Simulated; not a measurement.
# BrH₃O₃Sn: inputs that go wrong

Aim: try 3 inputs for BrH₃O₃Sn as typed, read how each ends, and find what has to change.

The runs use an electronic-structure code, Gaussian basis; the settings change from run to run.

## 1. The molecule

The geometry comes from an earlier relaxation with PBE0-D4 in a triple-zeta def2 set; it is a stationary point, not always the lowest conformer. Sn takes a core potential in def2 sets; no spin-orbit term is included.

SMILES `[OH][Sn]([OH])([OH])[Br]`, 8 atoms, charge 0, spin multiplicity 1.

Atoms are counted from 1 here; the program's logs count them from 0.

Bond lengths: O1–Sn2 1.942 Å, O1–H6 0.961 Å, Sn2–O3 1.941 Å, Sn2–O4 1.935 Å, Sn2–Br5 2.452 Å, O3–H7 0.962 Å, O4–H8 0.962 Å. Angles: Sn2–O1–H6 112.8°, O1–Sn2–O3 107.8°, O1–Sn2–O4 112.6°, O1–Sn2–Br5 108.0°, O3–Sn2–O4 105.1°, O3–Sn2–Br5 114.2°, O4–Sn2–Br5 109.3°, Sn2–O3–H7 112.9°, Sn2–O4–H8 111.3°.

## 2. Attempt 1

Contents of in.yaml:

```yaml
crystal:
  periodic: [false, false, false]
  atoms:
    - {symbol: O, position_ang: [-0.766060, 1.055065, 1.264289]}
    - {symbol: Sn, position_ang: [-0.051245, 0.046632, -0.233550]}
    - {symbol: O, position_ang: [1.700558, -0.613152, 0.277872]}
    - {symbol: O, position_ang: [-1.091535, -1.536903, -0.627546]}
    - {symbol: Br, position_ang: [-0.036532, 1.516080, -2.196443]}
    - {symbol: H, position_ang: [-1.215495, 1.859804, 0.990847]}
    - {symbol: H, position_ang: [2.141989, -0.046303, 0.916887]}
    - {symbol: H, position_ang: [-0.589482, -2.338222, -0.448155]}
basis:
  gaussian: {orbitals: def2-SVP, final_grid: {core_spheres: 1, valence_spheres: 1, degree: 1}}
hamiltonian: {xc: {name: PBE}}
accuracy: high
output: {forces: true}
```

The run is started by

```bash
$ dft run in.yaml --threads 4 --pin off --events-out ev --progress --plain --max-ram 10444MiB
```

Log (excerpt; [...] marks lines left out):

```text
Functional definition: PBE
  name "PBE"
  cite "Perdew, Burke & Ernzerhof, Phys. Rev. Lett. 77, 3865 (1996) doi:10.1103/PhysRevLett.77.3865"
  parent pbe
[...]
2448 factors; integrals over basis functions are off by at most 2.5e-8 eV
[...]
mean field -82143.71925289 eV, -3018.7260035310 hartree, gradient 2.6e-8 eV, S^2 0.000000; 6 other end points of the search recorded, 0 dependent functions left out
[...]
reference -82143.71926800 eV, -3018.7260040864 hartree; 42, 42 occupied and 73, 73 virtual orbitals, 2448 factors
Total energy: -82143.71926800 eV, -3018.7260040864 hartree
Atom 0 at    -0.766060     1.055065     1.264289 Å, force    19.530291     7.065046   -28.327819 eV/Å
Atom 1 at    -0.051245     0.046632    -0.233550 Å, force   -14.159863    20.123048   -23.038895 eV/Å
Atom 2 at     1.700558    -0.613152     0.277872 Å, force     1.808161    19.477502     6.209231 eV/Å
Atom 3 at    -1.091535    -1.536903    -0.627546 Å, force     2.599298   -10.917033   -10.247665 eV/Å
Atom 4 at    -0.036532     1.516080    -2.196443 Å, force     1.814546   -31.010607    61.817830 eV/Å
Atom 5 at    -1.215495     1.859804     0.990847 Å, force     2.119057    -2.035007     2.457468 eV/Å
Atom 6 at     2.141989    -0.046303     0.916887 Å, force    -8.318491    -3.392364    -9.092384 eV/Å
Atom 7 at    -0.589482    -2.338222    -0.448155 Å, force    -5.393000     0.689416     0.222233 eV/Å
Dipole moment:     0.423715     0.391073     0.171103 e Å
```

Wall time 19 s (4 threads of Intel Xeon Platinum 8375C at 2.90GHz, shared host); peak memory 0.32 GiB.

**Diagnosis.** The run converged, but a converged run isn't a right one. The integration grid is far too coarse. Its energy carries the error of the grid. Fix: drop final_grid and take the default grid.

## 3. Attempt 2

Contents of in.yaml:

```yaml
crystal:
  periodic: [false, false, false]
  atoms:
    - {symbol: O, position_ang: [-1.475318, 2.017509, 2.433302]}
    - {symbol: Sn, position_ang: [-0.053710, 0.092401, -0.485170]}
    - {symbol: O, position_ang: [3.156826, -1.097718, 0.467520]}
    - {symbol: O, position_ang: [-1.995613, -2.904416, -1.193179]}
    - {symbol: Br, position_ang: [-0.150536, 2.845560, -4.063592]}
    - {symbol: H, position_ang: [-2.300837, 3.545787, 1.751564]}
    - {symbol: H, position_ang: [4.001118, -0.001600, 1.640835]}
    - {symbol: H, position_ang: [-1.074488, -4.409816, -0.915918]}
basis:
  gaussian: {orbitals: def2-mTZVPP}
hamiltonian: {xc: {name: PBEsol}}
output: {forces: true}
```

Launched as before.

Log (excerpt; [...] marks lines left out):

```text
Functional definition: PBEsol
  name "PBEsol"
  cite "Perdew et al., Phys. Rev. Lett. 100, 136406 (2008) doi:10.1103/PhysRevLett.100.136406"
  cite "Perdew, Burke & Ernzerhof, Phys. Rev. Lett. 77, 3865 (1996) doi:10.1103/PhysRevLett.77.3865"
  parent pbesol
[...]
1370 factors; their error is unknown
[...]
mean field -81960.33958175 eV, -3011.9869249159 hartree, gradient 6.3e-8 eV, S^2 0.000000; 10 other end points of the search recorded, 0 dependent functions left out
[...]
reference -81960.33963674 eV, -3011.9869269366 hartree; 42, 42 occupied and 117, 117 virtual orbitals, 1370 factors
Total energy: -81960.33963674 eV, -3011.9869269366 hartree
Atom 0 at    -1.475318     2.017509     2.433302 Å, force    -1.420783     2.776009    -2.004884 eV/Å
Atom 1 at    -0.053710     0.092401    -0.485170 Å, force     0.176831    -0.391458     0.350205 eV/Å
Atom 2 at     3.156826    -1.097718     0.467520 Å, force     0.999935     2.753679     2.352333 eV/Å
Atom 3 at    -1.995613    -2.904416    -1.193179 Å, force     2.603685    -2.799895     0.821179 eV/Å
Atom 4 at    -0.150536     2.845560    -4.063592 Å, force     0.013611    -0.321101     0.426487 eV/Å
Atom 5 at    -2.300837     3.545787     1.751564 Å, force     1.757172    -3.238290     1.369023 eV/Å
Atom 6 at     4.001118    -0.001600     1.640835 Å, force    -2.020929    -2.428840    -2.682801 eV/Å
Atom 7 at    -1.074488    -4.409816    -0.915918 Å, force    -2.109523     3.649897    -0.631544 eV/Å
Dipole moment:     0.205533    -0.181955     0.589252 e Å
```

Wall time 23 s (4 threads of Intel Xeon Platinum 8375C at 2.90GHz, shared host); peak memory 0.33 GiB.

**Diagnosis.** The run converged, but a converged run isn't a right one. The coordinates are in bohr but typed as ångström. The shortest distance is 1.79 Å (O4–H8), against 0.96 Å in the relaxed molecule. Its energy is no property of the relaxed molecule. To mend it, take the coordinates from the file in ångström.

## 4. Attempt 3

Contents of in.yaml:

```yaml
crystal:
  periodic: [false, false, false]
  atoms:
    - {symbol: O, position_ang: [-0.766060, 1.055065, 1.264289]}
    - {symbol: Sn, position_ang: [-0.051245, 0.046632, -0.233550]}
    - {symbol: O, position_ang: [1.700558, -0.613152, 0.277872]}
    - {symbol: O, position_ang: [-1.091535, -1.536903, -0.627546]}
    - {symbol: Br, position_ang: [-0.036532, 1.516080, -2.196443]}
    - {symbol: H, position_ang: [-1.215495, 1.859804, 0.990847]}
    - {symbol: H, position_ang: [2.141989, -0.046303, 0.916887]}
    - {symbol: H, position_ang: [-0.589482, -2.338222, -0.448155]}
basis:
  gaussian: {orbitals: def2-mTZVPP, final_grid: {core_spheres: 1, valence_spheres: 1, degree: 3}}
magnetization: {spin_polarized: true, initial_magnetization: 0}
hamiltonian: {xc: {name: PBE}}
output: {forces: true}
```

The command is unchanged.

Log (excerpt; [...] marks lines left out):

```text
Functional definition: PBE
  name "PBE"
  cite "Perdew, Burke & Ernzerhof, Phys. Rev. Lett. 77, 3865 (1996) doi:10.1103/PhysRevLett.77.3865"
  parent pbe
[...]
1370 factors; their error is unknown
[...]
a density is far from that of the atoms, so the factors are made again for it
1731 factors; integrals over basis functions are off by at most 1.1e-3 eV
[...]
mean field -82169.09324012 eV, -3019.6584803625 hartree, gradient 4.3e-6 eV, S^2 2.275353; 0 other end points of the search recorded, 0 dependent functions left out
[...]
reference -82169.09331355 eV, -3019.6584830612 hartree; 42, 42 occupied and 117, 117 virtual orbitals, 1731 factors
Total energy: -82169.09331355 eV, -3019.6584830612 hartree
Atom 0 at    -0.766060     1.055065     1.264289 Å, force   -25.144632   -17.735928    -3.320880 eV/Å
Atom 1 at    -0.051245     0.046632    -0.233550 Å, force   -18.879086    16.290546   -38.379934 eV/Å
Atom 2 at     1.700558    -0.613152     0.277872 Å, force    21.667973    21.674895    12.628330 eV/Å
Atom 3 at    -1.091535    -1.536903    -0.627546 Å, force    14.618630     5.706411    20.318891 eV/Å
Atom 4 at    -0.036532     1.516080    -2.196443 Å, force     2.549477   -16.392159    35.781507 eV/Å
Atom 5 at    -1.215495     1.859804     0.990847 Å, force    31.441879     8.973488    -5.444484 eV/Å
Atom 6 at     2.141989    -0.046303     0.916887 Å, force   -26.532045   -16.193734   -18.770732 eV/Å
Atom 7 at    -0.589482    -2.338222    -0.448155 Å, force     0.277805    -2.323518    -2.812699 eV/Å
Dipole moment:    -0.258705     2.439837    -2.504641 e Å
```

Run time: 49 s. Hardware: 4 threads of Intel Xeon Platinum 8375C at 2.90GHz, shared host; peak memory 0.51 GiB.

**Diagnosis.** The run converged, but a converged run isn't a right one. The integration grid is far too coarse. Its energy carries the error of the grid. Cure: drop final_grid and take the default grid.

## 5. Summary

```csv
attempt,level,ended,cause,time
1,PBE/def2-SVP,converged,the integration grid is far too coarse,19 s
2,PBEsol/def2-mTZVPP,converged,the coordinates are in bohr but typed as ångström,23 s
3,PBE/def2-mTZVPP,converged,the integration grid is far too coarse,49 s
```

**Reading.** 3 converged. The dangerous case is the input that converges on a wrong geometry, charge, spin, basis or grid: often only a look at the input shows it.
